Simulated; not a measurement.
**CH₆B₂O: a spread of methods and bases**

How do the results and run time of CH₆B₂O respond when the settings are drawn wide?

The runs use an electronic-structure code, Gaussian basis; the settings change from run to run.

### 1 The geometry

The geometry comes from an earlier relaxation with PBE0-D4 in a triple-zeta def2 set; it is a stationary point, not always the lowest conformer.

SMILES `CBBO`, 10 atoms, charge 0, spin multiplicity 1.

Atoms are counted from 1 here; the program's logs count them from 0.

Bond lengths: C1–B2 1.560 Å, C1–H5 1.093 Å, C1–H6 1.091 Å, C1–H7 1.104 Å, B2–B3 1.681 Å, B2–H8 1.206 Å, B3–O4 1.360 Å, B3–H9 1.210 Å, O4–H10 0.960 Å. Angles: B2–C1–H5 113.8°, B2–C1–H6 116.4°, B2–C1–H7 104.2°, H5–C1–H6 109.8°, H5–C1–H7 104.8°, H6–C1–H7 106.8°, C1–B2–B3 124.7°, C1–B2–H8 116.4°, B3–B2–H8 118.8°, B2–B3–O4 128.5°, B2–B3–H9 117.9°, O4–B3–H9 113.6°, B3–O4–H10 114.1°.

As a file:

```csv
atom,x (Å),y (Å),z (Å)
C1,-1.1540,0.4892,-0.7927
B2,-0.1714,-0.5874,-0.2355
B3,0.8000,-0.3867,1.1216
O4,2.0621,0.1140,1.1925
H5,-2.0900,0.0751,-1.1768
H6,-1.3656,1.3368,-0.1389
H7,-0.6389,0.8922,-1.6817
H8,-0.1375,-1.6398,-0.8243
H9,0.3508,-0.7223,2.1937
H10,2.4276,0.3778,0.3449
```

### 2 RPA/6-31++G**

Set apart from the defaults: charge -1, multiplicity 2.

Input file in.yaml:

```yaml
crystal:
  periodic: [false, false, false]
  atoms:
    - {symbol: C, position_ang: [-1.153958, 0.489237, -0.792666]}
    - {symbol: B, position_ang: [-0.171421, -0.587449, -0.235516]}
    - {symbol: B, position_ang: [0.800042, -0.386709, 1.121646]}
    - {symbol: O, position_ang: [2.062117, 0.114027, 1.192534]}
    - {symbol: H, position_ang: [-2.090024, 0.075107, -1.176809]}
    - {symbol: H, position_ang: [-1.365595, 1.336832, -0.138881]}
    - {symbol: H, position_ang: [-0.638871, 0.892222, -1.681652]}
    - {symbol: H, position_ang: [-0.137532, -1.639797, -0.824315]}
    - {symbol: H, position_ang: [0.350775, -0.722327, 2.193745]}
    - {symbol: H, position_ang: [2.427566, 0.377757, 0.344913]}
basis:
  gaussian: {orbitals: "6-31++G**"}
total_charge: -1
magnetization: {spin_polarized: true, initial_magnetization: 1}
hamiltonian: {xc: {name: HSE06}}
correlation: {method: rpa}
```

On the command line:

```
$ dft run in.yaml --threads 2 --pin off --events-out ev --progress --plain --max-ram 4352MiB
```

Output, shortened:

```text
Functional definition: HSE06
  name "HSE06"
  cite "Heyd, Scuseria & Ernzerhof, J. Chem. Phys. 118, 8207 (2003) doi:10.1063/1.1564060"
  cite "Krukau, Vydrov, Izmaylov & Scuseria, J. Chem. Phys. 125, 224106 (2006) doi:10.1063/1.2404663"
  cite "Heyd & Scuseria, J. Chem. Phys. 120, 7274 (2004) doi:10.1063/1.1668634"
  cite "Ernzerhof & Perdew, J. Chem. Phys. 109, 3313 (1998) doi:10.1063/1.476928"
  cite "Perdew, Burke & Ernzerhof, Phys. Rev. Lett. 77, 3865 (1996) doi:10.1103/PhysRevLett.77.3865"
  parent pbe
[...]
  # The whole range is PBE's own exchange, as in plane waves. The composition of these papers is wPBEh.
[...]
1004 factors; integrals over basis functions are off by at most 1.0e-3 eV
136 factors; integrals over basis functions are off by at most 6.8e-7 eV
[...]
mean field -4529.13391665 eV, -166.4426014797 hartree, gradient 7.9e-6 eV, S^2 0.751846; 8 other end points of the search recorded, 0 dependent functions left out
4 core orbitals not correlated: weight in the atoms' cores, before any rotation towards them, 1.000 or more for the frozen orbitals, at most 0.000 for the correlated occupied ones
reference -4505.29433252 eV, -165.5665129219 hartree; 12, 11 occupied and 96, 97 virtual orbitals, 1004 factors
Total energy: -4527.45092198 eV, -166.3807525661 hartree
```

Run time: 13 s. Hardware: 2 threads of Arm Neoverse V2, shared host.

⟨S²⟩ 0.752.

### 3 r2SCAN/def2-TZVPP

Set apart from the defaults: D4 dispersion.

Changes to in.yaml since step 2:

```diff
@@ -14,6 +14,4 @@
 basis:
-  gaussian: {orbitals: "6-31++G**"}
-total_charge: -1
-magnetization: {spin_polarized: true, initial_magnetization: 1}
-hamiltonian: {xc: {name: HSE06}}
-correlation: {method: rpa}
+  gaussian: {orbitals: def2-TZVPP}
+hamiltonian: {xc: {name: r2SCAN}, dispersion: d4}
+output: {forces: true}
```

Same command.

Output, shortened:

```text
Functional definition: r2SCAN
  name "r2SCAN"
  cite "Furness, Kaplan, Ning, Perdew & Sun, J. Phys. Chem. Lett. 11, 8208 (2020) doi:10.1021/acs.jpclett.0c02405"
  cite "Furness, Kaplan, Ning, Perdew & Sun, J. Phys. Chem. Lett. 11, 9248 (2020) doi:10.1021/acs.jpclett.0c03077"
  parent r2scan
[...]
1023 factors; their error is unknown
[...]
mean field -4533.85751298 eV, -166.6161904430 hartree, gradient 6.1e-5 eV, S^2 0.000000; 0 other end points of the search recorded, 0 dependent functions left out
[...]
reference -4533.85752622 eV, -166.6161909295 hartree; 15, 15 occupied and 193, 193 virtual orbitals, 1023 factors
Total energy: -4533.89101450 eV, -166.6174216013 hartree
Atom 0 at    -1.153958     0.489237    -0.792666 Å, force    -0.024089     0.001085     0.013614 eV/Å
Atom 1 at    -0.171421    -0.587449    -0.235516 Å, force     0.066866    -0.020660     0.059022 eV/Å
Atom 2 at     0.800042    -0.386709     1.121646 Å, force    -0.243184    -0.085344    -0.093781 eV/Å
Atom 3 at     2.062117     0.114027     1.192534 Å, force     0.200058     0.071990     0.072628 eV/Å
Atom 4 at    -2.090024     0.075107    -1.176809 Å, force     0.012011     0.019922    -0.011577 eV/Å
Atom 5 at    -1.365595     1.336832    -0.138881 Å, force     0.003024    -0.004440    -0.023685 eV/Å
Atom 6 at    -0.638871     0.892222    -1.681652 Å, force    -0.018664    -0.005191     0.012014 eV/Å
Atom 7 at    -0.137532    -1.639797    -0.824315 Å, force    -0.009998     0.013103    -0.001075 eV/Å
Atom 8 at     0.350775    -0.722327     2.193745 Å, force     0.010029     0.003287     0.006933 eV/Å
Atom 9 at     2.427566     0.377757     0.344913 Å, force     0.003946     0.006247    -0.034094 eV/Å
Dipole moment:     0.007649     0.171712    -0.378876 e Å
```

Wall time 3.8 s (2 threads of Arm Neoverse V2, shared host).

Largest force 0.274 eV/Å, dipole 2.00 D.

### 4 B3LYP5/def2-SVP

Set apart from the defaults: multiplicity 3, atoms shaken by 0.15 Å, a grid of angular degree 47, the search for lower states set to off.

Input file in.yaml:

```yaml
crystal:
  periodic: [false, false, false]
  atoms:
    - {symbol: C, position_ang: [-0.980510, 0.414982, -0.974680]}
    - {symbol: B, position_ang: [0.061945, -0.532049, -0.109954]}
    - {symbol: B, position_ang: [0.982355, -0.344767, 1.065927]}
    - {symbol: O, position_ang: [2.315264, 0.344693, 1.222293]}
    - {symbol: H, position_ang: [-2.139614, -0.012060, -1.041187]}
    - {symbol: H, position_ang: [-1.412659, 1.349737, -0.079767]}
    - {symbol: H, position_ang: [-0.800005, 0.780916, -1.483979]}
    - {symbol: H, position_ang: [-0.112515, -1.667978, -0.831136]}
    - {symbol: H, position_ang: [0.510725, -0.605892, 2.170691]}
    - {symbol: H, position_ang: [2.377082, 0.275078, 0.332716]}
basis:
  gaussian: {orbitals: def2-SVP, final_grid: {core_spheres: 20, valence_spheres: 16, degree: 47}}
magnetization: {spin_polarized: true, initial_magnetization: 2}
hamiltonian: {xc: {name: B3LYP5}}
scf: {lower_state_search: off}
output: {forces: true}
```

Launched as before.

Output, shortened:

```text
Functional definition: B3LYP5
  name "B3LYP5"
  cite "Stephens, Devlin, Chabalowski & Frisch, J. Phys. Chem. 98, 11623 (1994) doi:10.1021/j100096a001"
  cite "Becke, Phys. Rev. A 38, 3098 (1988) doi:10.1103/PhysRevA.38.3098"
  cite "Lee, Yang & Parr, Phys. Rev. B 37, 785 (1988) doi:10.1103/PhysRevB.37.785"
  cite "Vosko, Wilk & Nusair, Can. J. Phys. 58, 1200 (1980) doi:10.1139/p80-159"
[...]
874 factors; integrals over basis functions are off by at most 1.3e-3 eV
[...]
mean field -4512.96627794 eV, -165.8484517157 hartree, gradient 5.0e-6 eV, S^2 2.009635; 0 other end points of the search recorded, 0 dependent functions left out
[...]
reference -4512.96651759 eV, -165.8484605230 hartree; 16, 14 occupied and 70, 72 virtual orbitals, 874 factors
Total energy: -4512.96651759 eV, -165.8484605230 hartree
[...]
Atom 1 at     0.061945    -0.532049    -0.109954 Å, force    -4.276610     0.903118    -5.915006 eV/Å
Atom 2 at     0.982355    -0.344767     1.065927 Å, force     5.017407     1.207319     6.077382 eV/Å
Atom 3 at     2.315264     0.344693     1.222293 Å, force    -4.647182    -1.606542     3.437120 eV/Å
Atom 4 at    -2.139614    -0.012060    -1.041187 Å, force     2.945134     0.823092    -0.287977 eV/Å
Atom 5 at    -1.412659     1.349737    -0.079767 Å, force     1.423676    -2.292566    -1.890901 eV/Å
Atom 6 at    -0.800005     0.780916    -1.483979 Å, force    18.235826    36.319629   -51.967514 eV/Å
Atom 7 at    -0.112515    -1.667978    -0.831136 Å, force     0.371576     0.590534     0.881942 eV/Å
Atom 8 at     0.510725    -0.605892     2.170691 Å, force     0.185042    -0.249645     0.084421 eV/Å
Atom 9 at     2.377082     0.275078     0.332716 Å, force     2.099620     0.388674    -5.435757 eV/Å
Dipole moment:    -0.349497    -0.002643    -0.450534 e Å
Checks for a lower state left out: stability, starts, cluster_reference, orbital_swaps, neighbouring_geometries, increment
```

Run time: 3.1 s. Hardware: 2 threads of Arm Neoverse V2, shared host.

Largest force 69.172 eV/Å, dipole 2.74 D, ⟨S²⟩ 2.010.

### 5 LC-wPBE/pcseg-2

This run has density fitting with def2-universal-jkfit, high accuracy.

Input file in.yaml:

```yaml
crystal:
  periodic: [false, false, false]
  atoms:
    - {symbol: C, position_ang: [-1.153958, 0.489237, -0.792666]}
    - {symbol: B, position_ang: [-0.171421, -0.587449, -0.235516]}
    - {symbol: B, position_ang: [0.800042, -0.386709, 1.121646]}
    - {symbol: O, position_ang: [2.062117, 0.114027, 1.192534]}
    - {symbol: H, position_ang: [-2.090024, 0.075107, -1.176809]}
    - {symbol: H, position_ang: [-1.365595, 1.336832, -0.138881]}
    - {symbol: H, position_ang: [-0.638871, 0.892222, -1.681652]}
    - {symbol: H, position_ang: [-0.137532, -1.639797, -0.824315]}
    - {symbol: H, position_ang: [0.350775, -0.722327, 2.193745]}
    - {symbol: H, position_ang: [2.427566, 0.377757, 0.344913]}
basis:
  gaussian: {orbitals: pcseg-2, fitting: {mean_field: def2-universal-jkfit}}
hamiltonian: {xc: {name: LC-wPBE}}
accuracy: high
```

The command is unchanged.

Output, shortened:

```text
Functional definition: LC-wPBE
  name "LC-wPBE"
  cite "Vydrov & Scuseria, J. Chem. Phys. 125, 234109 (2006) doi:10.1063/1.2409292"
  cite "Heyd & Scuseria, J. Chem. Phys. 120, 7274 (2004) doi:10.1063/1.1668634"
  cite "Ernzerhof & Perdew, J. Chem. Phys. 109, 3313 (1998) doi:10.1063/1.476928"
  cite "Perdew, Burke & Ernzerhof, Phys. Rev. Lett. 77, 3865 (1996) doi:10.1103/PhysRevLett.77.3865"
  parent pbe
[...]
410 factors; integrals over basis functions are off by at most 1.1e0 eV
410 factors; integrals over basis functions are off by at most 1.9e-5 eV
[...]
mean field -4533.64049990 eV, -166.6082153595 hartree, gradient 3.0e-8 eV, S^2 0.000000; 0 other end points of the search recorded, 0 dependent functions left out
reference -4533.64049990 eV, -166.6082153595 hartree; 15, 15 occupied and 189, 189 virtual orbitals, 410 factors
Total energy: -4533.64049990 eV, -166.6082153595 hartree
```

Run time: 4.3 s. Hardware: 2 threads of Arm Neoverse V2, shared host.

### 6 PBE-QIDH/6-31G*

Options: atoms shaken by 0.08 Å, a grid of angular degree 23, high accuracy.

Input file in.yaml:

```yaml
crystal:
  periodic: [false, false, false]
  atoms:
    - {symbol: C, position_ang: [-1.121448, 0.356692, -0.711613]}
    - {symbol: B, position_ang: [-0.339450, -0.611374, -0.225614]}
    - {symbol: B, position_ang: [0.843434, -0.405630, 0.942203]}
    - {symbol: O, position_ang: [2.056391, 0.105746, 1.463413]}
    - {symbol: H, position_ang: [-2.186027, 0.184938, -1.122256]}
    - {symbol: H, position_ang: [-1.263968, 1.282929, -0.234902]}
    - {symbol: H, position_ang: [-0.609457, 0.773610, -1.603029]}
    - {symbol: H, position_ang: [-0.258590, -1.601062, -0.814550]}
    - {symbol: H, position_ang: [0.302556, -0.577620, 2.174511]}
    - {symbol: H, position_ang: [2.449341, 0.378260, 0.298715]}
basis:
  gaussian: {orbitals: "6-31G*", final_grid: {core_spheres: 8, valence_spheres: 7, degree: 23}}
hamiltonian: {xc: {name: PBE-QIDH}}
accuracy: high
output: {forces: true}
```

Launched as before.

Output, shortened:

```text
Functional definition: PBE-QIDH
  name "PBE-QIDH"
  cite "Brémond, Sancho-García, Pérez-Jiménez & Adamo, J. Chem. Phys. 141, 031101 (2014) doi:10.1063/1.4890314"
  cite "Perdew, Burke & Ernzerhof, Phys. Rev. Lett. 77, 3865 (1996) doi:10.1103/PhysRevLett.77.3865"
[...]
1664 factors; integrals over basis functions are off by at most 3.5e-9 eV
[...]
mean field -4518.15279698 eV, -166.0390527751 hartree, gradient 6.8e-8 eV, S^2 0.000000; 0 other end points of the search recorded, 0 dependent functions left out
4 core orbitals not correlated: weight in the atoms' cores, before any rotation towards them, 1.000 or more for the frozen orbitals, at most 0.000 for the correlated occupied ones
reference -4518.15279804 eV, -166.0390528139 hartree; 11, 11 occupied and 57, 57 virtual orbitals, 1664 factors
second order -15.09922868 eV of doubles, -0.00000000 eV of singles
[...]
Atom 0 at    -1.121448     0.356692    -0.711613 Å, force    -8.105866     7.332063    -4.875752 eV/Å
Atom 1 at    -0.339450    -0.611374    -0.225614 Å, force     7.359841    -5.850837     2.555442 eV/Å
Atom 2 at     0.843434    -0.405630     0.942203 Å, force    -0.551495     0.800592     5.763303 eV/Å
Atom 3 at     2.056391     0.105746     1.463413 Å, force     0.529830     0.583060    -8.667503 eV/Å
Atom 4 at    -2.186027     0.184938    -1.122256 Å, force     1.679775    -0.462446     0.436201 eV/Å
Atom 5 at    -1.263968     1.282929    -0.234902 Å, force     0.009759     1.226286     1.560730 eV/Å
Atom 6 at    -0.609457     0.773610    -1.603029 Å, force     0.267355    -0.832586    -0.051777 eV/Å
Atom 7 at    -0.258590    -1.601062    -0.814550 Å, force    -0.370193    -1.477275    -0.206514 eV/Å
Atom 8 at     0.302556    -0.577620     2.174511 Å, force    -0.178791    -0.519290    -2.065679 eV/Å
Atom 9 at     2.449341     0.378260     0.298715 Å, force    -0.640216    -0.799568     5.551550 eV/Å
Dipole moment:    -0.046139     0.218612    -0.595092 e Å
```

It took 3.2 s on 2 threads of Arm Neoverse V2, shared host.

Largest force 11.968 eV/Å, dipole 3.05 D.

[end of part 1 of 2]
